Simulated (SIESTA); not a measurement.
**HfB: equation of state with WC**

The system is HfB.

```
CELL_PARAMETERS angstrom
0.00000 2.31000 2.31000
2.31000 0.00000 2.31000
2.31000 2.31000 0.00000
ATOMIC_POSITIONS crystal
Hf 0.50000 0.50000 0.50000
B 0.00000 0.00000 0.00000
```

| Quantity | Value |
| --- | --- |
| Program | SIESTA 5.4.2 |
| Task | equation of state |
| Functional | WC |
| Potentials or basis | PseudoDojo 0.4 standard (PBEsol files) |
| Basis | TZ (energy shift 0.01 Ry) |
| Grid cutoff | 800 Ry |
| Energy shift | 0.01 Ry |
| k mesh | 10 × 10 × 10 |
| Occupations | fermi-dirac, width 0.05 eV |
| Spin | no spin polarisation |

| Property | Result |
| --- | --- |
| Equilibrium volume | 13.54 Å³/atom (rough: see the caveat) |
| Bulk modulus | 206 GPa (rough) |

Energy against volume, from the lowest point:
```csv
volume (Å³/atom),energy (meV/atom)
11.587,217.14
11.833,157.87
12.080,108.88
12.326,69.26
12.573,38.44
12.819,15.60
13.066,0.00
```

All runs of the series together: 4.2 min on 1 thread of Arm Neoverse V2, with other jobs on the host.

Caveat: the basis has no polarisation orbitals; the minimum lies near or beyond the end of the volumes run; semicore shells carry a single zeta, which can move pressures by several GPa and volumes by a few percent; the potentials were made for another functional, which shifts forces and pressure; the basis of atomic orbitals isn't converged, which shifts pressures, moduli and gaps. The run has no spin-orbit coupling, so splittings on Hf are missing.
